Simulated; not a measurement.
# BH2Se radical: single points off equilibrium

The atoms stand at a structure displaced at random from a GFN2-xTB minimum. How far do the functionals agree with CCSD(T) there?

Method: single points in def2-TZVPP; program: unnamed code, Gaussian basis.

Correlated methods freeze the cores. Filled d shells of the heavier atoms are correlated. Orbitals are unrestricted.

**1. Where the work starts**

SMILES `[BH][SeH]`, 4 atoms, charge 0, spin multiplicity 2.

Atoms are counted from 1 here; the program's logs count them from 0.

Bond lengths: B1–Se2 1.945 Å, B1–H3 1.241 Å, Se2–H4 1.440 Å. Angles: Se2–B1–H3 112.2°, B1–Se2–H4 105.5°.

Coordinates:

```xyz
4
BH2Se
B    -0.1856   -0.8154    0.3577
Se    0.3252    0.9693   -0.2223
H     0.7006   -1.3592    1.0357
H    -0.8260    1.4954   -0.9080
```

**2. CCSD(T)/def2-TZVPP**

run/in.yaml

```yaml
crystal:
  periodic: [false, false, false]
  atoms:
    - {symbol: B, position_ang: [-0.185600, -0.815400, 0.357700]}
    - {symbol: Se, position_ang: [0.325200, 0.969300, -0.222300]}
    - {symbol: H, position_ang: [0.700600, -1.359200, 1.035700]}
    - {symbol: H, position_ang: [-0.826000, 1.495400, -0.908000]}
basis:
  gaussian: {orbitals: def2-TZVPP}
magnetization: {spin_polarized: true, initial_magnetization: 1}
correlation: {method: ccsd_t}
scf: {omitted_lower_state_checks: [cluster_reference]}
output: {forces: true}
```

No record of the launch command was kept for these runs.

Output, cut to the lines that bear on the results:

```text
Functional definition: HF
  name "HF"
  cite "Fock, Z. Phys. 61, 126 (1930) doi:10.1007/BF01340294"
  parent pbe
[...]
669 factors; integrals over basis functions are off by at most 6.8e-4 eV
[...]
mean field -66005.19478098 eV, -2425.6461682730 hartree, gradient 5.7e-6 eV, S^2 0.758479; 0 other end points of the search recorded, 0 dependent functions left out
10 core orbitals not correlated: weight in the atoms' cores, before any rotation towards them, 1.000 or more for the frozen orbitals, at most 0.000 for the correlated occupied ones
reference -66005.19478098 eV, -2425.6461682730 hartree; 11, 10 occupied and 86, 87 virtual orbitals, 669 factors
second order -9.56363217 eV of doubles, -0.00000000 eV of singles
cycle   1  -9.77790363 eV  change   -2.1e-1 eV  update   7.7e-2
[...]
cycle  16  -10.13176167 eV  change   6.3e-10 eV  update   6.4e-7
perturbative correction -0.39823370 eV, -0.0146348185 hartree
[...]
Total energy: -66015.72477635 eV, -2426.0331384653 hartree
Atom 0 at    -0.185600    -0.815400     0.357700 Å, force     1.072484     0.707417     0.292542 eV/Å
Atom 1 at     0.325200     0.969300    -0.222300 Å, force     0.446199    -0.813837     0.574957 eV/Å
Atom 2 at     0.700600    -1.359200     1.035700 Å, force    -0.885620     0.195801    -0.594269 eV/Å
Atom 3 at    -0.826000     1.495400    -0.908000 Å, force    -0.633063    -0.089381    -0.273231 eV/Å
Dipole moment:    -0.042519     0.123695    -0.070261 e Å
Checks for a lower state left out: cluster_reference
```

Run time: 46 s. Hardware: 4 threads, shared host; peak memory 1.3 GiB.

**3. PBE0-D4/def2-TZVPP**

Edit run/in.yaml of step 2 so:

```diff
@@ -10,4 +10,3 @@
 magnetization: {spin_polarized: true, initial_magnetization: 1}
-correlation: {method: ccsd_t}
-scf: {omitted_lower_state_checks: [cluster_reference]}
-output: {forces: true}
+hamiltonian: {xc: pbe0, dispersion: d4}
+output: {forces: true, orbitals: {seedname: orbitals}}
```

The log in run was not kept; the run's report gives a total energy of -66047.998514 eV.

Wall time 1 s (4 threads, shared host); peak memory 0.2 GiB.

**4. wB97M-V/def2-TZVPP**

Edit run/in.yaml of step 3 so:

```diff
@@ -10,3 +10,3 @@
 magnetization: {spin_polarized: true, initial_magnetization: 1}
-hamiltonian: {xc: pbe0, dispersion: d4}
-output: {forces: true, orbitals: {seedname: orbitals}}
+hamiltonian: {xc: {name: wB97M-V}}
+output: {forces: true}
```

The log in run was not kept; the run's report gives a total energy of -66052.376389 eV.

It took 3.2 s on 4 threads, shared host; peak memory 0.31 GiB.

**5. r2SCAN-D4/def2-TZVPP**

Edit run/in.yaml of step 4 so:

```diff
@@ -10,3 +10,3 @@
 magnetization: {spin_polarized: true, initial_magnetization: 1}
-hamiltonian: {xc: {name: wB97M-V}}
+hamiltonian: {xc: r2scan, dispersion: d4}
 output: {forces: true}
```

The log in run was not kept; the run's report gives a total energy of -66056.008495 eV.

Wall time 1.9 s (4 threads, shared host); peak memory 0.16 GiB.

**6. PBE-D4/def2-TZVPP**

Edit run/in.yaml of step 5 so:

```diff
@@ -10,3 +10,3 @@
 magnetization: {spin_polarized: true, initial_magnetization: 1}
-hamiltonian: {xc: r2scan, dispersion: d4}
+hamiltonian: {xc: pbe, dispersion: d4}
 output: {forces: true}
```

Output, cut to the lines that bear on the results:

```text
Functional definition: PBE
  name "PBE"
  cite "Perdew, Burke & Ernzerhof, Phys. Rev. Lett. 77, 3865 (1996) doi:10.1103/PhysRevLett.77.3865"
[... 1 set-up line as earlier in the session ...]
[...]
674 factors; their error is unknown
[...]
mean field -66045.66426561 eV, -2427.1333944020 hartree, gradient 6.3e-5 eV, S^2 0.755479; 0 other end points of the search recorded, 0 dependent functions left out
[...]
reference -66045.66430023 eV, -2427.1333956743 hartree; 21, 20 occupied and 86, 87 virtual orbitals, 674 factors
Total energy: -66045.72011951 eV, -2427.1354469949 hartree
Atom 0 at    -0.185600    -0.815400     0.357700 Å, force     0.888925     0.734945     0.187526 eV/Å
Atom 1 at     0.325200     0.969300    -0.222300 Å, force     0.810319    -0.950284     0.778154 eV/Å
Atom 2 at     0.700600    -1.359200     1.035700 Å, force    -0.715459     0.121330    -0.475429 eV/Å
Atom 3 at    -0.826000     1.495400    -0.908000 Å, force    -0.983785     0.094010    -0.490250 eV/Å
Dipole moment:    -0.024798     0.152717    -0.075190 e Å
```

It took 0.85 s on 4 threads, shared host; peak memory 0.16 GiB.

**7. revPBE-D4/def2-TZVPP**

Edit run/in.yaml of step 6 so:

```diff
@@ -10,3 +10,3 @@
 magnetization: {spin_polarized: true, initial_magnetization: 1}
-hamiltonian: {xc: pbe, dispersion: d4}
+hamiltonian: {xc: {name: revPBE}, dispersion: d4}
 output: {forces: true}
```

The log in run was not kept; the run's report gives a total energy of -66051.407059 eV.

Wall time 0.85 s (4 threads, shared host); peak memory 0.16 GiB.

**8. r2SCANh-D4/def2-TZVPP**

Edit run/in.yaml of step 7 so:

```diff
@@ -10,3 +10,3 @@
 magnetization: {spin_polarized: true, initial_magnetization: 1}
-hamiltonian: {xc: {name: revPBE}, dispersion: d4}
+hamiltonian: {xc: {name: r2SCANh}, dispersion: d4}
 output: {forces: true}
```

The log in run was not kept; the run's report gives a total energy of -66055.904312 eV.

Wall time 2 s (4 threads, shared host); peak memory 0.23 GiB.

**9. Side by side**

| method | RMS force component (eV/Å) | RMS error against CCSD(T) (eV/Å) | angle to CCSD(T) forces (°) | dipole (D) |
| --- | --- | --- | --- | --- |
| CCSD(T) | 0.618 | reference | reference | 0.71 |
| PBE0-D4 | 0.671 | 0.088 | 6.3 | 0.68 |
| wB97M-V | 0.680 | 0.070 | 3.0 | 0.64 |
| r2SCAN-D4 | 0.660 | 0.075 | 5.7 | 0.70 |
| PBE-D4 | 0.677 | 0.202 | 17.2 | 0.83 |
| revPBE-D4 | 0.652 | 0.218 | 19.6 | 0.81 |
| r2SCANh-D4 | 0.664 | 0.060 | 3.5 | 0.67 |

Energy less the free neutral atoms in their ground states at the same level (atoms from separate runs):

Differences are taken before rounding.

| method | rung | energy less atoms (kJ/mol) | from CCSD(T) (kJ/mol) |
| --- | --- | --- | --- |
| PBE-D4 | GGA | -1053.5 | -62.4 |
| revPBE-D4 | GGA | -1028.4 | -37.4 |
| r2SCAN-D4 | meta-GGA | -1054.6 | -63.6 |
| PBE0-D4 | hybrid | -1033.9 | -42.8 |
| r2SCANh-D4 | hybrid | -1046.0 | -55.0 |
| wB97M-V | range-separated hybrid | -1008.9 | -17.9 |
| Hartree-Fock | wavefunction | -753.6 | +237.5 |
| MP2 | wavefunction | -1001.8 | -10.7 |
| CCSD | wavefunction | -972.8 | +18.2 |
| CCSD(T) | wavefunction | -991.1 | 0 |

Cost and force error (times from a shared host):

| method | time | RMS force error (eV/Å) |
| --- | --- | --- |
| CCSD(T) | 46 s | 0 |
| PBE0-D4 | 1 s | 0.088 |
| wB97M-V | 3.2 s | 0.070 |
| r2SCAN-D4 | 1.9 s | 0.075 |
| PBE-D4 | 0.85 s | 0.202 |
| revPBE-D4 | 0.85 s | 0.218 |
| r2SCANh-D4 | 2 s | 0.060 |

**10. Outcome**

| quantity | value |
| --- | --- |
| energy less free atoms, CCSD(T)/def2-TZVPP | -991.1 kJ/mol |
| RMS force component | 0.618 to 0.680 eV/Å over the methods |
| RMS force error | PBE0-D4 0.088, wB97M-V 0.070, r2SCAN-D4 0.075, PBE-D4 0.202, revPBE-D4 0.218, r2SCANh-D4 0.060 eV/Å |
| HOMO and LUMO, PBE0-D4 | -6.53 and -2.12 eV |
| T1 diagnostic | 0.015 |

In words: Against CCSD(T) the functionals' energies less atoms differ by -63.6 to -17.9 kJ/mol, PBE-D4 by -62.4 kJ/mol. The reference is not at the basis limit: in triple zeta CCSD(T) underbinds, which counts against methods that bind more; the gaps are no ranking. On forces the order runs from r2SCANh-D4 to revPBE-D4. Frozen-core CCSD(T) forces in triple zeta carry basis errors of their own, and this is one geometry, so small gaps rank nothing.
